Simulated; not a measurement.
# Ca: substituted relatives, part 2 of 3

What happens to the structure of Ca under Ca → Ba; Ca → Fe? Each swap replaces an element on all its sites; cell and atoms are relaxed again.

DFT PBE, scalar-relativistic, plane waves, PAW.

### Step 8. Rough relaxation on the coarse mesh (Fe)

Input file input.yaml:

```yaml
crystal:
  lattice:
    - [3.2023819468, 0.0, 0.0]
    - [-1.6011909734, 2.7733441186, 0.0]
    - [0.0, 0.0, 10.5114613253]
  atoms:
    - { symbol: Fe, position: [0.0, 0.0, 0.0], spin: 3.56 }
    - { symbol: Fe, position: [0.3333333333, 0.6666666667, 0.25], spin: 3.57 }
    - { symbol: Fe, position: [0.0, 0.0, 0.5], spin: 3.56 }
    - { symbol: Fe, position: [0.6666666667, 0.3333333333, 0.75], spin: 3.57 }
basis:
  ecutwfc: 420
kpoints:
  mp_grid: { grid: [6, 6, 2] }
hamiltonian:
  xc: pbe
scf:
  occupations: { method: gaussian, width: 0.1 }
output:
  forces: true
  stress: true
  eigenvalues: true
  populations: true
magnetization:
  spin_polarized: true
relax:
  adjacent_minimum: "off"
  f_tol: 0.05
  max_steps: 60
  cell: { stress_tol: 0.5 }
```

Run with:

```bash
dft run input.yaml --threads 1 --pin off --max-ram 2560MiB --backend cpu --events-out ev --progress --plain --runs-dir out
```

The program printed:

```text
Warning: RAYON_NUM_THREADS=1 ignored (pool sized by the plan → 1); use --threads N
Engine: dft, aarch64-unknown-linux-gnu
Pseudopotentials: kind: paw
Pseudopotential: Fe, paw, valence charge 16, recommended cutoff 420 eV (normal), Fe.paw
Functional definition: PBE
  parameter kappa = 0.804
  parameter beta = 0.06672455060314922
  exchange = pbe_x(kappa = kappa, mu = beta*pi^2/3)
  correlation = pbe_c(beta = beta)
Crystal: 4 atoms, lattice volume = 93.356 Å³
Basis set: ecut = 420 eV, 1847 PW (Γ), exchange–correlation on 48×48×144 points (8 copies of the dense FFT grid, shifted against one another)
Bands: 47, of which v1, the nominal top of the filled ones, is band 32 counted from 1 (31 counted from 0)
Symmetry: 24 space group operations
Space group: P63/mmc (ITA 194), of the structure as read, at distance tolerance 4.5e-5 Å
Magnetic group: BNS 194.263 (UNI 1493), of the structure as read, at distance tolerance 4.5e-5 Å
k-points: 14 of 72
Non-local potential: Fe, projectors of the file, l = 0: 3, l = 1: 2, l = 2: 3, l = 3: 1
PAW form: soft (Blöchl's): semilocal exchange-correlation on the pseudo side does not see the compensation charge
PAW one-centre angular grid: Fe, 590 points (default); XC on 64 Gauss nodes
Initial density: superposition of atomic densities (chi_scale 0.1, normalization cell)
Starting moments: Σ|m| = 14.26 μB on 4 of 4 sites
Initial wavefunctions: pseudopotential atomic-orbital guess
Functional: x = pbe(κ = 0.804, μ = 0.2195149727645171), c = pbe(β = 0.06672455060314922)
iter 1 solved again at ethr=1.47e-4 eV; its pass at ethr=3.10e-3 eV (dr2=9.40e-2 eV) is discarded
SCF iter   1: F=—  HF=-17913.855564 eV  |F-HF|=—  |Δ(HF+E_count)|=         —  Δρ=2.09e-2 (↑1.94e-2 ↓2.09e-2)  dr2=9.37e-2  dr2_m=2.94e-1  M=13.786 μB ∫|m|=14.006 μB  β_m=0.30  ethr=1.47e-4  ⟨swp⟩=1.3  Hψ=6047  notcnv=0
Mixer restart at iter 1: flushing history
preconditioner: auto → Kerker (q_TF=auto, 2.562 Å⁻¹)  [metal: Δε(μ)=0.018 eV  Ē_g=5.783 eV  σ=0.100 eV  W_gap=0.10  n_scr=38 (ndim 8)  ℏωp=21.7 eV  f_vac=0.000  D(μ)=10.50/eV (n_scr^D=134)]
spin=Collinear: Kerker preconditioning applied to the charge; magnetization (m = ρ↑ − ρ↓) channel mixes plain (no charge-response kernel on spin).
SCF iter   2: F=—  HF=-17914.240709 eV  |F-HF|=—  |Δ(HF+E_count)|=         —  Δρ=1.49e-2 (↑1.30e-2 ↓1.49e-2)  dr2=5.67e-2  dr2_m=1.34e-1  M=13.642 μB ∫|m|=13.949 μB  β_m=0.30  ethr=1.46e-4  ⟨swp⟩=1.6  Hψ=1755  notcnv=0
SCF iter   3: F=—  HF=-17914.466962 eV  |F-HF|=—  |Δ(HF+E_count)|=   2.26e-1  Δρ=1.01e-2 (↑8.63e-3 ↓1.01e-2)  dr2=3.60e-2  dr2_m=5.17e-2  M=13.432 μB ∫|m|=13.847 μB  β_m=0.56  ethr=8.86e-5  ⟨swp⟩=1.5  Hψ=1742  notcnv=0
SCF iter   4: F=—  HF=-17914.848706 eV  |F-HF|=—  |Δ(HF+E_count)|=   3.82e-1  Δρ=8.24e-3 (↑4.56e-3 ↓8.24e-3)  dr2=2.38e-2  dr2_m=2.90e-2  M=12.741 μB ∫|m|=13.559 μB  β_m=0.33  ethr=5.63e-5  ⟨swp⟩=2.1  Hψ=2479  notcnv=0  defer=13
SCF iter   5: F=—  HF=-17914.900666 eV  |F-HF|=—  |Δ(HF+E_count)|=   5.20e-2  Δρ=3.50e-3 (↑2.23e-3 ↓3.50e-3)  dr2=4.08e-3  dr2_m=3.63e-3  M=12.644 μB ∫|m|=13.551 μB  β_m=0.59  ethr=3.72e-5  ⟨swp⟩=2.0  Hψ=2048  notcnv=0  defer=19
SCF iter   6: F=—  HF=-17914.934353 eV  |F-HF|=—  |Δ(HF+E_count)|=   3.37e-2  Δρ=3.43e-3 (↑3.05e-3 ↓3.43e-3)  dr2=5.77e-4  dr2_m=8.76e-3  M=12.483 μB ∫|m|=13.535 μB  β_m=0.57  ethr=6.37e-6  ⟨swp⟩=2.0  Hψ=2245  notcnv=0  defer=55
SCF iter   7: F=—  HF=-17914.933964 eV  |F-HF|=—  |Δ(HF+E_count)|=   3.89e-4  Δρ=1.75e-3 (↑1.29e-3 ↓1.75e-3)  dr2=2.90e-4  dr2_m=1.88e-3  M=12.484 μB ∫|m|=13.539 μB  β_m=0.79  ethr=9.01e-7  ⟨swp⟩=2.3  Hψ=2121  notcnv=0  defer=55
SCF iter   8: F=—  HF=-17914.934879 eV  |F-HF|=—  |Δ(HF+E_count)|=   9.15e-4  Δρ=6.25e-4 (↑6.25e-4 ↓5.93e-4)  dr2=5.38e-4  dr2_m=1.24e-4  M=12.516 μB ∫|m|=13.547 μB  β_m=0.64  ethr=4.54e-7  ⟨swp⟩=2.0  Hψ=2183  notcnv=0  defer=55
SCF iter   9: F=—  HF=-17914.934836 eV  |F-HF|=—  |Δ(HF+E_count)|=   4.31e-5  Δρ=5.16e-4 (↑4.37e-4 ↓5.16e-4)  dr2=2.78e-5  dr2_m=1.74e-4  M=12.519 μB ∫|m|=13.548 μB  β_m=0.82  ethr=4.54e-7  ⟨swp⟩=2.0  Hψ=2059  notcnv=0  defer=55
SCF iter  10: F=—  HF=-17914.934880 eV  |F-HF|=—  |Δ(HF+E_count)|=   4.41e-5  Δρ=3.55e-4 (↑1.43e-4 ↓3.55e-4)  dr2=5.39e-5  dr2_m=4.71e-5  M=12.508 μB ∫|m|=13.548 μB  β_m=0.85  ethr=4.34e-8  ⟨swp⟩=2.0  Hψ=2252  notcnv=0  defer=55
SCF iter  11: F=—  HF=-17914.934903 eV  |F-HF|=—  |Δ(HF+E_count)|=   2.28e-5  Δρ=9.10e-5 (↑6.63e-5 ↓9.10e-5)  dr2=4.48e-6  dr2_m=3.84e-6  M=12.510 μB ∫|m|=13.547 μB  β_m=0.93  ethr=4.34e-8  ⟨swp⟩=2.6  Hψ=2192  notcnv=0  defer=55
SCF iter  12: F=—  HF=-17914.934907 eV  |F-HF|=—  |Δ(HF+E_count)|=   3.95e-6  Δρ=3.51e-5 (↑1.97e-5 ↓3.51e-5)  dr2=5.05e-7  dr2_m=5.51e-7  M=12.511 μB ∫|m|=13.547 μB  β_m=0.96  ethr=6.99e-9  ⟨swp⟩=2.5  Hψ=2091  notcnv=0  defer=55
SCF iter  13: F=—  HF=-17914.934907 eV  |F-HF|=—  |Δ(HF+E_count)|=   6.05e-7  Δρ=1.34e-5 (↑7.92e-6 ↓1.34e-5)  dr2=3.84e-7  dr2_m=2.20e-8  M=12.512 μB ∫|m|=13.547 μB  β_m=0.98  ethr=7.89e-10  ⟨swp⟩=2.1  Hψ=1821  notcnv=0  defer=55
SCF iter  14: F=—  HF=-17914.934907 eV  |F-HF|=—  |Δ(HF+E_count)|=   1.43e-8  Δρ=5.52e-6 (↑1.56e-6 ↓5.52e-6)  dr2=2.01e-8  dr2_m=8.76e-9  M=12.512 μB ∫|m|=13.547 μB  β_m=0.99  ethr=6.00e-10  ⟨swp⟩=2.5  Hψ=1857  notcnv=0  defer=55
SCF iter  15: F=—  HF=-17914.934907 eV  |F-HF|=—  |Δ(HF+E_count)|=   8.81e-9  Δρ=3.60e-6 (↑1.37e-6 ↓3.60e-6)  dr2=1.78e-8  dr2_m=2.10e-9  M=12.512 μB ∫|m|=13.547 μB  β_m=1.00  ethr=3.13e-11  ⟨swp⟩=2.5  Hψ=2096  notcnv=0  defer=55
SCF iter  16: F=-17914.934907 eV  HF=-17914.934907 eV  |F-HF|=7.97e-9  |Δ(HF+E_count)|=  6.73e-10  Δρ=2.44e-6 (↑8.36e-7 ↓2.44e-6)  dr2=8.90e-9  dr2_m=8.63e-10  M=12.512 μB ∫|m|=13.547 μB  ethr=2.78e-11  ⟨swp⟩=7.0  Hψ=5031  notcnv=0
SCF 1 converged in 16 iterations: F = -17914.934907 eV  dr2 = 8.90e-9
relax step   1: F+E_penalty+E_count = -17914.93490729 eV  Δ(F+E_penalty+E_count) = +0.000e0 eV  max|allowed force component| = 1.087e-16 eV/Å  Δτ_max = 0.0000 Å  P = -23.817 GPa  Ω = 93.356 Å³  (16 SCF iters, dr2 threshold 1.00e-7 eV, accepted)
[... from here on, the SCF cycles and remarks between the steps are left out ...]
relax step   2: F+E_penalty+E_count = -17916.94768072 eV  Δ(F+E_penalty+E_count) = -2.013e0 eV  max|allowed force component| = 4.048e-17 eV/Å  Δτ_max = 0.0000 Å  P = -26.173 GPa  Ω = 80.547 Å³  energy of the carried Pulay correction = +3.526e-3 eV  (11 SCF iters, dr2 threshold 4.00e-7 eV, accepted)
relax step   3: F+E_penalty+E_count = -17918.79045240 eV  Δ(F+E_penalty+E_count) = -1.843e0 eV  max|allowed force component| = 6.809e-17 eV/Å  Δτ_max = 0.0000 Å  P = -25.199 GPa  Ω = 69.210 Å³  energy of the carried Pulay correction = +7.113e-3 eV  (12 SCF iters, dr2 threshold 4.00e-7 eV, accepted)
relax step   4: F+E_penalty+E_count = -17920.39129123 eV  Δ(F+E_penalty+E_count) = -1.601e0 eV  max|allowed force component| = 6.939e-17 eV/Å  Δτ_max = 0.0000 Å  P = -21.495 GPa  Ω = 58.774 Å³  energy of the carried Pulay correction = +1.089e-2 eV  (11 SCF iters, dr2 threshold 4.00e-7 eV, accepted)
relax step   5: F+E_penalty+E_count = -17921.20863894 eV  Δ(F+E_penalty+E_count) = -8.173e-1 eV  max|allowed force component| = 1.029e-16 eV/Å  Δτ_max = 0.0000 Å  P = -6.525 GPa  Ω = 50.623 Å³  energy of the carried Pulay correction = +1.421e-2 eV  (10 SCF iters, dr2 threshold 4.00e-7 eV, accepted)
relax step   6: F+E_penalty+E_count = -17921.25118737 eV  Δ(F+E_penalty+E_count) = -4.255e-2 eV  max|allowed force component| = 4.395e-17 eV/Å  Δτ_max = 0.0000 Å  P = +1.708 GPa  Ω = 47.741 Å³  energy of the carried Pulay correction = +1.547e-2 eV  (10 SCF iters, dr2 threshold 4.00e-7 eV, accepted)
relax step   7: F+E_penalty+E_count = -17921.25541516 eV  Δ(F+E_penalty+E_count) = -4.228e-3 eV  max|allowed force component| = 5.551e-17 eV/Å  Δτ_max = 0.0000 Å  P = -0.004 GPa  Ω = 48.295 Å³  energy of the carried Pulay correction = +1.522e-2 eV  (10 SCF iters, dr2 threshold 4.00e-7 eV, accepted)
relax step   8: F+E_penalty+E_count = -17921.24168444 eV  Δ(F+E_penalty+E_count) = +1.373e-2 eV  max|allowed force component| = 5.089e-17 eV/Å  Δτ_max = 0.0000 Å  P = -0.062 GPa  Ω = 48.295 Å³  stress off target by 3.08e-1 GPa  SCF on the basis re-selected at this cell (its energy is not comparable with the rows above)  (12 SCF iters)
basis re-selected at this cell: Δ(F+E_penalty+E_count) = +1.373e-2 eV, ΔP = -0.058 GPa vs the last step (what re-selecting the basis moved, of the pressure what is left beyond the Pulay correction that the steps carried, after the strain that the cell walked since its last selection, with what the two solves' SCF thresholds leave and, on support functions, any second-order correction that the steps lacked; it is no measure of the basis error at this ecutwfc). The dense FFT grid was sized anew with the basis: this SCF ran on 18×18×60 points, the steps before it on 24×24×72, so part of this shift can come from that change (see relax.cell in the input reference). This SCF's stress stands 3.08e-1 GPa from its target on what of the cell is left free (relax.cell.stress_tol is 5.00e-1 GPa) and its largest allowed force component is 5.09e-17 eV/Å (relax.f_tol is 5.00e-2 eV/Å): within both
SCF converged after 12 iterations
Magnetization: 10.3905 μB (37.1952 up, 26.8048 down)
Absolute magnetization: 10.8120 μB (∫|ρ↑−ρ↓|, with the PAW one-centre terms)
Spin contamination: 0.1742 ħ² per cell (⟨S²⟩ above its minimum at these occupations)
Per-site moments (μB) at R_I (Å): [(2.638914529034052, 1.0512116056636092), (2.6332321668931185, 1.0512116056636092), (2.6389145290340514, 1.0512116056636092), (2.6332321668931176, 1.0512116056636092)]
Free energy (F): -17921.241684 eV
Harris-Foulkes:  -17921.241684 eV  (|F-HF|=4.37e-11)
Internal energy: -17921.212629 eV  (E = F + TS)
E sigma→0 (E₀):  -17921.227157 eV
Entropy (-TS):   -0.029055 eV (-7.264 meV/atom)
Fermi energy:    17.425187 eV
--- Per-component energies (eV) ---
  E_band       = -918.796517
  E_kinetic    = 1394.575676
  E_local      = -8568.544400  (includes V_loc(G=0)·N_el)
  E_nonlocal   = 883.059086
  E_hartree    = 3589.156167
  E_xc         = -468.649747
  E_vxc        = -603.274093  (∫ρ·V_xc dr)
  E_paw        = -5470.117995  (= ΣΔE_a)
  E_vpaw       = -1202.927473  (= ΣTr[D̂ρ^β])
  E_aug_tail   = 0.003025  (compensation charges beyond the density's cutoff)
  E_ewald      = -9280.694441
  E_smearing   = -0.029055  (= −TS)
  E_closure    = 0.000000  (closes the sum)
  Σ components = -17921.241684   (vs F -17921.241684, Δ=0.00e0)
--- Forces (eV/Å), atoms counted from 1 ---
  atom   1  Fe     0.00000000     0.00000000    -0.00000000
  atom   2  Fe     0.00000000    -0.00000000    -0.00000000
  atom   3  Fe     0.00000000     0.00000000     0.00000000
  atom   4  Fe    -0.00000000     0.00000000     0.00000000
  max |Σ_I F_I| component: 9.25e-18 eV/Å
--- Stress (GPa, compression-positive) ---
        0.061265       0.000000      -0.000000
        0.000000       0.061265       0.000000
       -0.000000       0.000000      -0.308050
  P = ⅓ Tr σ = -0.0618 GPa (-0.618 kbar)
--- Band table (eV; the first three rows and the last of 28) ---
  k-point 0 ↑: bands = ["-70.8657", "-70.8490", "-70.8296", "-70.8129", "-37.0139", "-36.8888", "-36.8341", "-36.7668", "-36.7668", "-36.7610", "-36.7610", "-36.7068", "-36.7035", "-36.7035", "-36.6976", "-36.6976", "8.9620", "10.9394", "10.9795", "12.5202", "14.5985", "14.6513", "14.8846", "14.9085", "14.9085", "14.9436", "14.9436", "15.1792", "15.1792", "15.2131", "15.2131", "15.8204", "15.8204", "16.1902", "16.1902", "16.3794", "16.3794", "16.7763", "16.7763", "16.8796", "22.9393", "30.4708", "30.4850", "37.8772", "38.1941", "39.2100", "40.3164"]
[... 3 lines left out ...]
--- Relaxed structure (7 steps of the walk, 7 accepted, 1 SCFs on fresh bases) ---
  F+E_penalty+E_count = -17921.24168444 eV   max|allowed force component| = 5.089e-17 eV/Å   (the final SCF, on the basis selected at the relaxed cell)
  cell:  # Å, volume = 48.2951 Å³
    - [2.548391771305719, 4.16933564245868e-33, -2.7757805228325448e-33]
    - [-1.2741958856528595, 2.206972012745976, 1.760739506428172e-33]
    - [-9.111189763658672e-33, 1.413164126608284e-33, 8.586965031590466]
  atoms:
    - { symbol: Fe, position: [-2.7214995192271035e-34, -6.872094095242134e-36, 3.697837880412974e-36] }
    - { symbol: Fe, position: [0.33333333333333326, 0.6666666666666666, 0.25] }
    - { symbol: Fe, position: [-3.1259570763244904e-34, 5.099817196995508e-35, 0.5] }
    - { symbol: Fe, position: [0.6666666666666667, 0.33333333333333326, 0.7500000000000001] }
--- Löwdin populations: 4 sites ---
  site symbol       q [e]    m [muB]
     0     Fe     15.7768     2.6759
     1     Fe     15.7790     2.6704
     2     Fe     15.7768     2.6759
     3     Fe     15.7790     2.6704
  spilling = 0.013881 (of n_electrons = 64.000000)
```

Run time: 57 s. Hardware: 1 thread of Arm Neoverse V2, shared host; peak memory 0.43 GiB.

Step by step:

| step | energy from step 1 (eV/cell) | largest force component (eV/Å) | pressure (GPa) | volume (Å³) |
| --- | --- | --- | --- | --- |
| 1 | 0.0000 | 0.0000 | -23.82 | 93.36 |
| 2 | -2.0128 | 0.0000 | -26.17 | 80.55 |
| 3 | -3.8555 | 0.0000 | -25.20 | 69.21 |
| 4 | -5.4564 | 0.0000 | -21.49 | 58.77 |
| 5 | -6.2737 | 0.0000 | -6.53 | 50.62 |
| 6 | -6.3163 | 0.0000 | 1.71 | 47.74 |
| 7 | -6.3205 | 0.0000 | 0.00 | 48.30 |
| 8 | -6.3068 | 0.0000 | -0.06 | 48.30 |

Step 1 is the start. Step 8 repeats the geometry before it on a plane-wave basis chosen anew for that cell, so its energy need not be comparable with the rows above.

|  | before | after | change |
| --- | --- | --- | --- |
| a (Å) | 3.202 | 2.548 | -20.4 % |
| b (Å) | 3.202 | 2.548 | -20.4 % |
| c (Å) | 10.511 | 8.587 | -18.3 % |
| volume (Å³/atom) | 23.34 | 12.07 | -48.3 % |
| shortest distance (Å) | 3.202 | 2.548 | -20.4 % |
| space group (0.01 Å) | P6_3/mmc | P6_3/mmc | same |

Forces and stress were held to the start's 24 operations: a distortion of lower symmetry was not tested.

Per atom:

```tsv
atom	moment in the atom's sphere (μB)	Löwdin electrons
Fe1	2.64	15.78
Fe2	2.63	15.78
Fe3	2.64	15.78
Fe4	2.63	15.78
```

The Löwdin counts miss 0.89 of the 64 electrons, which the atomic orbitals do not span, so they are no charges.

(Part 2 of 3 ends here.)
